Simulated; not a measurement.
# C₄H₁₁B: a spread of methods and bases

Aim: run C₄H₁₁B under a spread of inputs, and see what each costs and gives.

Computed with an electronic-structure code, Gaussian basis. Level: the settings change from run to run.

### Step 1. The molecule

The geometry comes from an earlier relaxation with PBE0-D4 in a triple-zeta def2 set; it is a stationary point, not always the lowest conformer.

16 atoms, charge 0, spin multiplicity 1.

Atoms are counted from 1 here; the program's logs count them from 0.

Bond lengths: C1–C2 1.524 Å, C1–H6 1.093 Å, C1–H7 1.093 Å, C1–H8 1.093 Å, C2–B3 1.559 Å, C2–H9 1.097 Å, C2–H10 1.107 Å, B3–C4 1.558 Å, B3–H11 1.207 Å, C4–C5 1.524 Å, C4–H12 1.107 Å, C4–H13 1.097 Å, C5–H14 1.093 Å, C5–H15 1.093 Å, C5–H16 1.093 Å. Angles: C2–C1–H6 111.0°, C2–C1–H7 112.2°, C2–C1–H8 111.1°, H6–C1–H7 107.9°, H6–C1–H8 107.1°, H7–C1–H8 107.3°, C1–C2–B3 117.6°, C1–C2–H9 111.4°, C1–C2–H10 109.2°, B3–C2–H9 111.7°, B3–C2–H10 101.8°, H9–C2–H10 103.8°, C2–B3–C4 122.3°, C2–B3–H11 118.8°, C4–B3–H11 118.9°, B3–C4–C5 117.6°, B3–C4–H12 101.8°, B3–C4–H13 111.6° and more.

Geometry (Å):

```xyz
16

C     1.4829    1.7966   -1.2558
C     1.0190    1.0150   -0.0329
B    -0.1982    0.0573   -0.2075
C    -0.4157   -1.1879    0.7041
C    -1.8402   -1.7024    0.8697
H     0.6499    2.3306   -1.7192
H     2.2552    2.5296   -1.0090
H     1.8986    1.1287   -2.0148
H     1.8590    0.5157    0.4651
H     0.6416    1.7225    0.7298
H    -0.9997    0.2885   -1.0793
H     0.1915   -1.9551    0.1871
H     0.0827   -1.0701    1.6740
H    -2.3138   -1.8652   -0.1015
H    -2.4581   -0.9819    1.4118
H    -1.8776   -2.6445    1.4227
```

### Step 2. wB97M-V/STO-3G

This run has atoms shaken by 0.08 Å, a point charge of 1.00 e beside it.

Contents of in.yaml:

```yaml
crystal:
  periodic: [false, false, false]
  atoms:
    - {symbol: C, position_ang: [1.493894, 1.822988, -1.191278]}
    - {symbol: C, position_ang: [1.089650, 1.133091, -0.080194]}
    - {symbol: B, position_ang: [-0.126895, 0.148419, -0.167159]}
    - {symbol: C, position_ang: [-0.408018, -1.197690, 0.808069]}
    - {symbol: C, position_ang: [-1.791111, -1.697295, 0.917418]}
    - {symbol: H, position_ang: [0.689869, 2.238550, -1.727819]}
    - {symbol: H, position_ang: [2.260325, 2.409931, -0.979043]}
    - {symbol: H, position_ang: [2.115992, 1.134840, -1.996380]}
    - {symbol: H, position_ang: [1.976579, 0.555156, 0.300057]}
    - {symbol: H, position_ang: [0.671285, 1.686037, 0.729632]}
    - {symbol: H, position_ang: [-0.908098, 0.296778, -1.243067]}
    - {symbol: H, position_ang: [0.223763, -1.903553, 0.230134]}
    - {symbol: H, position_ang: [0.123578, -1.241031, 1.605689]}
    - {symbol: H, position_ang: [-2.334933, -1.949519, -0.047229]}
    - {symbol: H, position_ang: [-2.489951, -1.003890, 1.494112]}
    - {symbol: H, position_ang: [-1.881369, -2.589047, 1.375455]}
basis:
  gaussian: {orbitals: STO-3G, point_charges: [{charge: 1.00, position_ang: [6.996, -0.978, 0.737]}]}
hamiltonian: {xc: {name: wB97M-V}}
output: {forces: true}
```

Launch:

```
> dft run in.yaml --threads 4 --pin off --events-out ev --progress --plain --max-ram 10444MiB
```

The log of the run, cut to the lines that bear on the results:

```text
Functional definition: wB97M-V
  name "wB97M-V"
  cite "Mardirossian & Head-Gordon, J. Chem. Phys. 144, 214110 (2016) doi:10.1063/1.4952647"
  cite "Becke, J. Chem. Phys. 107, 8554 (1997) doi:10.1063/1.475007"
  cite "Vydrov & Van Voorhis, J. Chem. Phys. 133, 244103 (2010) doi:10.1063/1.3521275"
  # Of w^i u^j: cxij and so on, Table III.
[...]
  gx(w, u) = 1 - cx + cx01*u + cx10*w
  gss(w, u) = css00 + css04*u^4 + css10*w + css20*w^2 + css43*w^4*u^3
  gos(w, u) = cos00 + cos10*w + (cos20 + cos21*u)*w^2 + (cos60 + cos61*u)*w^6
[...]
      + integral(e_c_pw_mod_opposite_spin*gos(b97_w_opposite, b97_u_opposite)) + vv10(b, c)
497 factors; integrals over basis functions are off by at most 8.4e-5 eV
209 factors; integrals over basis functions are off by at most 1.9e-6 eV
[...]
mean field -4939.58577599 eV, -181.5264290962 hartree, gradient 5.3e-5 eV, S^2 0.000000; 0 other end points of the search recorded, 0 dependent functions left out
[...]
reference -4939.58581017 eV, -181.5264303521 hartree; 20, 20 occupied and 16, 16 virtual orbitals, 497 factors
Total energy: -4939.58581017 eV, -181.5264303521 hartree
Atom 0 at     1.493894     1.822988    -1.191278 Å, force     2.069890    -2.519802    -9.372527 eV/Å
Atom 1 at     1.089650     1.133091    -0.080194 Å, force    -1.179851    -7.362064     6.038109 eV/Å
Atom 2 at    -0.126895     0.148419    -0.167159 Å, force    -2.747346    -2.123184    -2.484457 eV/Å
Atom 3 at    -0.408018    -1.197690     0.808069 Å, force    -0.356511     2.566835    -9.151597 eV/Å
Atom 4 at    -1.791111    -1.697295     0.917418 Å, force    -4.517457     3.083140    -2.003863 eV/Å
Atom 5 at     0.689869     2.238550    -1.727819 Å, force    -1.092598     1.472795    -1.077473 eV/Å
Atom 6 at     2.260325     2.409931    -0.979043 Å, force     3.765485     4.909858     1.276270 eV/Å
Atom 7 at     2.115992     1.134840    -1.996380 Å, force    -2.604759     1.372377     2.298066 eV/Å
Atom 8 at     1.976579     0.555156     0.300057 Å, force    -0.932340     0.642270     0.471365 eV/Å
Atom 9 at     0.671285     1.686037     0.729632 Å, force     0.194919     1.799448     1.385393 eV/Å
Atom 10 at    -0.908098     0.296778    -1.243067 Å, force     1.810543    -0.397671     3.123422 eV/Å
Atom 11 at     0.223763    -1.903553     0.230134 Å, force    -0.607758    -0.302744    -0.728395 eV/Å
Atom 12 at     0.123578    -1.241031     1.605689 Å, force     3.646295     0.598076     7.653578 eV/Å
Atom 13 at    -2.334933    -1.949519    -0.047229 Å, force     1.122561     1.150750     0.655105 eV/Å
Atom 14 at    -2.489951    -1.003890     1.494112 Å, force     1.158948    -0.707190    -0.888738 eV/Å
Atom 15 at    -1.881369    -2.589047     1.375455 Å, force     0.265729    -4.184288     2.806006 eV/Å
Dipole moment:     0.014646    -0.006929     0.087086 e Å
```

Wall time 6.6 s (4 threads of AMD EPYC, shared host).

Largest force 9.924 eV/Å, dipole 0.43 D.

### Step 3. revPBE/def2-mTZVP

Options: unrestricted orbitals, D4 dispersion, high accuracy.

Contents of in.yaml:

```yaml
crystal:
  periodic: [false, false, false]
  atoms:
    - {symbol: C, position_ang: [1.482935, 1.796567, -1.255798]}
    - {symbol: C, position_ang: [1.018960, 1.015008, -0.032876]}
    - {symbol: B, position_ang: [-0.198153, 0.057311, -0.207549]}
    - {symbol: C, position_ang: [-0.415711, -1.187872, 0.704072]}
    - {symbol: C, position_ang: [-1.840211, -1.702433, 0.869732]}
    - {symbol: H, position_ang: [0.649895, 2.330644, -1.719221]}
    - {symbol: H, position_ang: [2.255180, 2.529554, -1.009046]}
    - {symbol: H, position_ang: [1.898568, 1.128733, -2.014774]}
    - {symbol: H, position_ang: [1.858960, 0.515735, 0.465089]}
    - {symbol: H, position_ang: [0.641625, 1.722510, 0.729809]}
    - {symbol: H, position_ang: [-0.999692, 0.288511, -1.079308]}
    - {symbol: H, position_ang: [0.191526, -1.955137, 0.187116]}
    - {symbol: H, position_ang: [0.082693, -1.070120, 1.674013]}
    - {symbol: H, position_ang: [-2.313831, -1.865150, -0.101453]}
    - {symbol: H, position_ang: [-2.458089, -0.981902, 1.411844]}
    - {symbol: H, position_ang: [-1.877555, -2.644458, 1.422652]}
basis:
  gaussian: {orbitals: def2-mTZVP}
magnetization: {spin_polarized: true, initial_magnetization: 0}
hamiltonian: {xc: {name: revPBE}, dispersion: d4}
accuracy: high
output: {forces: true}
```

Same command.

The log of the run, cut to the lines that bear on the results:

```text
Functional definition: revPBE
  name "revPBE"
  cite "Zhang & Yang, Phys. Rev. Lett. 80, 890 (1998) doi:10.1103/PhysRevLett.80.890"
  cite "Perdew, Burke & Ernzerhof, Phys. Rev. Lett. 77, 3865 (1996) doi:10.1103/PhysRevLett.77.3865"
[...]
2885 factors; integrals over basis functions are off by at most 2.2e-8 eV
[...]
mean field -5003.45937229 eV, -183.8737404650 hartree, gradient 5.6e-8 eV, S^2 0.000000; 0 other end points of the search recorded, 0 dependent functions left out
[...]
reference -5003.45937850 eV, -183.8737406934 hartree; 20, 20 occupied and 108, 108 virtual orbitals, 2885 factors
Total energy: -5004.36020498 eV, -183.9068454558 hartree
Atom 0 at     1.482935     1.796567    -1.255798 Å, force     0.025901     0.048801    -0.036949 eV/Å
Atom 1 at     1.018960     1.015008    -0.032876 Å, force    -0.090932    -0.125074    -0.005639 eV/Å
[...]
Atom 6 at     2.255180     2.529554    -1.009046 Å, force     0.204978     0.195690     0.051501 eV/Å
Atom 7 at     1.898568     1.128733    -2.014774 Å, force     0.106609    -0.163951    -0.194511 eV/Å
Atom 8 at     1.858960     0.515735     0.465089 Å, force     0.228686    -0.104885     0.142988 eV/Å
Atom 9 at     0.641625     1.722510     0.729809 Å, force    -0.052628     0.210393     0.207377 eV/Å
Atom 10 at    -0.999692     0.288511    -1.079308 Å, force    -0.094405     0.026675    -0.102846 eV/Å
Atom 11 at     0.191526    -1.955137     0.187116 Å, force     0.153353    -0.237385    -0.097889 eV/Å
Atom 12 at     0.082693    -1.070120     1.674013 Å, force     0.133945     0.000784     0.255594 eV/Å
Atom 13 at    -2.313831    -1.865150    -0.101453 Å, force    -0.126875    -0.044401    -0.236256 eV/Å
Atom 14 at    -2.458089    -0.981902     1.411844 Å, force    -0.159410     0.177593     0.137042 eV/Å
Atom 15 at    -1.877555    -2.644458     1.422652 Å, force    -0.023583    -0.247378     0.145842 eV/Å
Dipole moment:     0.083273    -0.023627     0.090445 e Å
```

Run time: 19 s. Hardware: 4 threads of AMD EPYC, shared host.

Largest force 0.300 eV/Å, dipole 0.60 D, ⟨S²⟩ 0.000.

### Step 4. PBE-QIDH/def2-SVP

This run has unrestricted orbitals.

in.yaml: that of step 3 with these lines changed.

```diff
@@ -20,6 +20,5 @@
 basis:
-  gaussian: {orbitals: def2-mTZVP}
+  gaussian: {orbitals: def2-SVP}
 magnetization: {spin_polarized: true, initial_magnetization: 0}
-hamiltonian: {xc: {name: revPBE}, dispersion: d4}
-accuracy: high
+hamiltonian: {xc: {name: PBE-QIDH}}
 output: {forces: true}
```

The command is unchanged.

The log of the run, cut to the lines that bear on the results:

```text
Functional definition: PBE-QIDH
  name "PBE-QIDH"
  cite "Brémond, Sancho-García, Pérez-Jiménez & Adamo, J. Chem. Phys. 141, 031101 (2014) doi:10.1063/1.4890314"
  cite "Perdew, Burke & Ernzerhof, Phys. Rev. Lett. 77, 3865 (1996) doi:10.1103/PhysRevLett.77.3865"
[...]
1300 factors; integrals over basis functions are off by at most 1.3e-3 eV
[...]
mean field -4985.08256192 eV, -183.1984051403 hartree, gradient 4.0e-6 eV, S^2 0.000000; 0 other end points of the search recorded, 0 dependent functions left out
5 core orbitals not correlated: weight in the atoms' cores, before any rotation towards them, 1.000 or more for the frozen orbitals, at most 0.000 for the correlated occupied ones
reference -4985.08257464 eV, -183.1984056078 hartree; 15, 15 occupied and 105, 105 virtual orbitals, 1300 factors
second order -20.37810446 eV of doubles, -0.00000000 eV of singles
[...]
Atom 6 at     2.255180     2.529554    -1.009046 Å, force     0.078248     0.074256     0.023986 eV/Å
Atom 7 at     1.898568     1.128733    -2.014774 Å, force     0.047216    -0.068658    -0.084874 eV/Å
Atom 8 at     1.858960     0.515735     0.465089 Å, force     0.064513    -0.061257     0.040499 eV/Å
Atom 9 at     0.641625     1.722510     0.729809 Å, force    -0.052618     0.022762     0.045894 eV/Å
Atom 10 at    -0.999692     0.288511    -1.079308 Å, force    -0.102590     0.028991    -0.111875 eV/Å
Atom 11 at     0.191526    -1.955137     0.187116 Å, force     0.043649    -0.019715    -0.054786 eV/Å
Atom 12 at     0.082693    -1.070120     1.674013 Å, force     0.044693     0.029595     0.080400 eV/Å
Atom 13 at    -2.313831    -1.865150    -0.101453 Å, force    -0.051552    -0.023688    -0.101640 eV/Å
Atom 14 at    -2.458089    -0.981902     1.411844 Å, force    -0.069824     0.074470     0.059697 eV/Å
Atom 15 at    -1.877555    -2.644458     1.422652 Å, force    -0.004582    -0.095103     0.056047 eV/Å
Dipole moment:     0.076738    -0.021788     0.083328 e Å
```

It took 27 s on 4 threads of AMD EPYC, shared host; peak memory 0.83 GiB.

Largest force 0.257 eV/Å, dipole 0.55 D, ⟨S²⟩ 0.000.

### Step 5. PBE0/aug-pcseg-2

Options: density fitting with def2-universal-jkfit, D4 dispersion.

in.yaml: that of step 4 with these lines changed.

```diff
@@ -20,5 +20,4 @@
 basis:
-  gaussian: {orbitals: def2-SVP}
-magnetization: {spin_polarized: true, initial_magnetization: 0}
-hamiltonian: {xc: {name: PBE-QIDH}}
+  gaussian: {orbitals: aug-pcseg-2, fitting: {mean_field: def2-universal-jkfit}}
+hamiltonian: {xc: {name: PBE0}, dispersion: d4}
 output: {forces: true}
```

Same command.

The log of the run, cut to the lines that bear on the results:

```text
Functional definition: PBE0
  name "PBE0"
  cite "Adamo & Barone, J. Chem. Phys. 110, 6158 (1999) doi:10.1063/1.478522"
  cite "Perdew, Burke & Ernzerhof, Phys. Rev. Lett. 77, 3865 (1996) doi:10.1103/PhysRevLett.77.3865"
  parent pbe
[...]
573 factors; integrals over basis functions are off by at most 1.0e0 eV
[...]
mean field -4999.23948444 eV, -183.7186624469 hartree, gradient 6.9e-5 eV, S^2 0.000000; 0 other end points of the search recorded, 0 dependent functions left out
[...]
reference -4999.23954318 eV, -183.7186646055 hartree; 20, 20 occupied and 463, 463 virtual orbitals, 573 factors
Total energy: -4999.45785767 eV, -183.7266875150 hartree
Atom 0 at     1.482935     1.796567    -1.255798 Å, force     0.010982     0.017453    -0.026591 eV/Å
Atom 1 at     1.018960     1.015008    -0.032876 Å, force     0.000820    -0.003810     0.026739 eV/Å
[...]
Atom 6 at     2.255180     2.529554    -1.009046 Å, force    -0.023389    -0.021295    -0.010590 eV/Å
Atom 7 at     1.898568     1.128733    -2.014774 Å, force    -0.012018     0.022660     0.021242 eV/Å
Atom 8 at     1.858960     0.515735     0.465089 Å, force    -0.023944     0.013508    -0.010238 eV/Å
Atom 9 at     0.641625     1.722510     0.729809 Å, force     0.010531    -0.020039    -0.016748 eV/Å
Atom 10 at    -0.999692     0.288511    -1.079308 Å, force     0.012192    -0.004143     0.012899 eV/Å
Atom 11 at     0.191526    -1.955137     0.187116 Å, force    -0.013811     0.021018     0.014313 eV/Å
Atom 12 at     0.082693    -1.070120     1.674013 Å, force    -0.011438    -0.004003    -0.027615 eV/Å
Atom 13 at    -2.313831    -1.865150    -0.101453 Å, force     0.012884     0.005324     0.030812 eV/Å
Atom 14 at    -2.458089    -0.981902     1.411844 Å, force     0.017080    -0.024075    -0.016604 eV/Å
Atom 15 at    -1.877555    -2.644458     1.422652 Å, force    -0.002008     0.028518    -0.017026 eV/Å
Dipole moment:     0.080622    -0.022941     0.087660 e Å
```

It took 28 s on 4 threads of AMD EPYC, shared host; peak memory 1.1 GiB.

Largest force 0.034 eV/Å, dipole 0.58 D.

### Step 6. r2SCAN/6-31G

Options: unrestricted orbitals, D4 dispersion.

in.yaml: that of step 5 with these lines changed.

```diff
@@ -20,4 +20,5 @@
 basis:
-  gaussian: {orbitals: aug-pcseg-2, fitting: {mean_field: def2-universal-jkfit}}
-hamiltonian: {xc: {name: PBE0}, dispersion: d4}
+  gaussian: {orbitals: 6-31G}
+magnetization: {spin_polarized: true, initial_magnetization: 0}
+hamiltonian: {xc: {name: r2SCAN}, dispersion: d4}
 output: {forces: true}
```

Launched as before.

The log of the run, cut to the lines that bear on the results:

```text
Functional definition: r2SCAN
  name "r2SCAN"
  cite "Furness, Kaplan, Ning, Perdew & Sun, J. Phys. Chem. Lett. 11, 8208 (2020) doi:10.1021/acs.jpclett.0c02405"
  cite "Furness, Kaplan, Ning, Perdew & Sun, J. Phys. Chem. Lett. 11, 9248 (2020) doi:10.1021/acs.jpclett.0c03077"
  parent r2scan
[...]
986 factors; integrals over basis functions are off by at most 2.0e-4 eV
[...]
mean field -4999.19293699 eV, -183.7169518598 hartree, gradient 3.3e-5 eV, S^2 0.000000; 0 other end points of the search recorded, 0 dependent functions left out
[...]
reference -4999.19294600 eV, -183.7169521908 hartree; 20, 20 occupied and 47, 47 virtual orbitals, 986 factors
Total energy: -4999.26194418 eV, -183.7194878271 hartree
Atom 0 at     1.482935     1.796567    -1.255798 Å, force     0.078120     0.119418    -0.199458 eV/Å
[...]
Atom 6 at     2.255180     2.529554    -1.009046 Å, force     0.118796     0.111488     0.041687 eV/Å
Atom 7 at     1.898568     1.128733    -2.014774 Å, force     0.058456    -0.108836    -0.105159 eV/Å
Atom 8 at     1.858960     0.515735     0.465089 Å, force     0.175839    -0.095020     0.070744 eV/Å
Atom 9 at     0.641625     1.722510     0.729809 Å, force    -0.033431     0.179219     0.148023 eV/Å
Atom 10 at    -0.999692     0.288511    -1.079308 Å, force    -0.052482     0.014498    -0.057374 eV/Å
Atom 11 at     0.191526    -1.955137     0.187116 Å, force     0.101325    -0.197374    -0.074604 eV/Å
Atom 12 at     0.082693    -1.070120     1.674013 Å, force     0.068393     0.024442     0.198763 eV/Å
Atom 13 at    -2.313831    -1.865150    -0.101453 Å, force    -0.058021    -0.020213    -0.148506 eV/Å
Atom 14 at    -2.458089    -0.981902     1.411844 Å, force    -0.080942     0.114450     0.080446 eV/Å
Atom 15 at    -1.877555    -2.644458     1.422652 Å, force    -0.001817    -0.144745     0.085763 eV/Å
Dipole moment:     0.085284    -0.024153     0.092575 e Å
```

Wall time 7 s (4 threads of AMD EPYC, shared host).

Largest force 0.245 eV/Å, dipole 0.62 D, ⟨S²⟩ 0.000.

### Step 7. CAM-B3LYP/def2-TZVPD

This run has atoms shaken by 0.08 Å, D3(BJ) dispersion, the search for lower states set to off.

Contents of in.yaml:

```yaml
crystal:
  periodic: [false, false, false]
  atoms:
    - {symbol: C, position_ang: [1.449583, 1.776761, -1.309330]}
    - {symbol: C, position_ang: [0.886594, 0.972923, -0.276112]}
    - {symbol: B, position_ang: [-0.230032, 0.112937, -0.225078]}
    - {symbol: C, position_ang: [-0.263249, -1.219603, 0.680464]}
    - {symbol: C, position_ang: [-1.604551, -1.777184, 0.870228]}
    - {symbol: H, position_ang: [0.652152, 2.464152, -1.478072]}
    - {symbol: H, position_ang: [2.226220, 2.452309, -1.095834]}
    - {symbol: H, position_ang: [1.859332, 1.102594, -2.014199]}
    - {symbol: H, position_ang: [1.742175, 0.490968, 0.503202]}
    - {symbol: H, position_ang: [0.676758, 1.721143, 0.892557]}
    - {symbol: H, position_ang: [-0.957025, 0.265306, -1.098225]}
    - {symbol: H, position_ang: [0.156060, -2.074396, 0.281311]}
    - {symbol: H, position_ang: [0.091102, -0.958096, 1.755089]}
    - {symbol: H, position_ang: [-2.261855, -1.828509, -0.192097]}
    - {symbol: H, position_ang: [-2.501109, -1.030057, 1.428636]}
    - {symbol: H, position_ang: [-1.840738, -2.693399, 1.525473]}
basis:
  gaussian: {orbitals: def2-TZVPD}
hamiltonian: {xc: {name: CAM-B3LYP}, dispersion: d3bj}
scf: {lower_state_search: off}
```

The command is unchanged.

The log of the run, cut to the lines that bear on the results:

```text
Functional definition: CAM-B3LYP
  name "CAM-B3LYP"
  cite "Yanai, Tew & Handy, Chem. Phys. Lett. 393, 51 (2004) doi:10.1016/j.cplett.2004.06.011"
  cite "Iikura, Tsuneda, Yanai & Hirao, J. Chem. Phys. 115, 3540 (2001) doi:10.1063/1.1383587"
  cite "Becke, Phys. Rev. A 38, 3098 (1988) doi:10.1103/PhysRevA.38.3098"
  cite "Lee, Yang & Parr, Phys. Rev. B 37, 785 (1988) doi:10.1103/PhysRevB.37.785"
  cite "Vosko, Wilk & Nusair, Can. J. Phys. 58, 1200 (1980) doi:10.1139/p80-159"
[...]
  # Exact exchange under (alpha + beta erf(omega r))/r, Becke's under what is left of 1/r.
[...]
1422 factors; their error is unknown
743 factors; integrals over basis functions are off by at most 3.3e-6 eV
[...]
mean field -4998.54437883 eV, -183.6931177870 hartree, gradient 4.2e-6 eV, S^2 0.000000; 0 other end points of the search recorded, 0 dependent functions left out
reference -4998.54454633 eV, -183.6931239424 hartree; 20, 20 occupied and 264, 264 virtual orbitals, 1422 factors
Total energy: -4998.76479395 eV, -183.7012178932 hartree
Checks for a lower state left out: stability, starts, cluster_reference, orbital_swaps, neighbouring_geometries, increment
```

Wall time 13 s (4 threads of AMD EPYC, shared host); peak memory 0.78 GiB.

### Step 8. BLYP/x2c-TZVPPall

Options: multiplicity 3.

Contents of in.yaml:

```yaml
crystal:
  periodic: [false, false, false]
  atoms:
    - {symbol: C, position_ang: [1.482935, 1.796567, -1.255798]}
    - {symbol: C, position_ang: [1.018960, 1.015008, -0.032876]}
    - {symbol: B, position_ang: [-0.198153, 0.057311, -0.207549]}
    - {symbol: C, position_ang: [-0.415711, -1.187872, 0.704072]}
    - {symbol: C, position_ang: [-1.840211, -1.702433, 0.869732]}
    - {symbol: H, position_ang: [0.649895, 2.330644, -1.719221]}
    - {symbol: H, position_ang: [2.255180, 2.529554, -1.009046]}
    - {symbol: H, position_ang: [1.898568, 1.128733, -2.014774]}
    - {symbol: H, position_ang: [1.858960, 0.515735, 0.465089]}
    - {symbol: H, position_ang: [0.641625, 1.722510, 0.729809]}
    - {symbol: H, position_ang: [-0.999692, 0.288511, -1.079308]}
    - {symbol: H, position_ang: [0.191526, -1.955137, 0.187116]}
    - {symbol: H, position_ang: [0.082693, -1.070120, 1.674013]}
    - {symbol: H, position_ang: [-2.313831, -1.865150, -0.101453]}
    - {symbol: H, position_ang: [-2.458089, -0.981902, 1.411844]}
    - {symbol: H, position_ang: [-1.877555, -2.644458, 1.422652]}
basis:
  gaussian: {orbitals: x2c-TZVPPall}
magnetization: {spin_polarized: true, initial_magnetization: 2}
hamiltonian: {xc: {name: BLYP}}
```

The command is unchanged.

The log of the run, cut to the lines that bear on the results:

```text
Functional definition: BLYP
  name "BLYP"
  cite "Becke, Phys. Rev. A 38, 3098 (1988) doi:10.1103/PhysRevA.38.3098"
  cite "Lee, Yang & Parr, Phys. Rev. B 37, 785 (1988) doi:10.1103/PhysRevB.37.785"
[...]
1539 factors; their error is unknown
[...]
mean field -4999.24213571 eV, -183.7187598794 hartree, gradient 2.4e-6 eV, S^2 2.003532; 10 other end points of the search recorded, 0 dependent functions left out
reference -4999.24258737 eV, -183.7187764775 hartree; 21, 19 occupied and 288, 290 virtual orbitals, 1539 factors
Total energy: -4999.24258737 eV, -183.7187764775 hartree
Relativity: scalar
```

Run time: 91 s. Hardware: 4 threads of AMD EPYC, shared host; peak memory 1.2 GiB.

⟨S²⟩ 2.004.

[end of part 1 of 2]
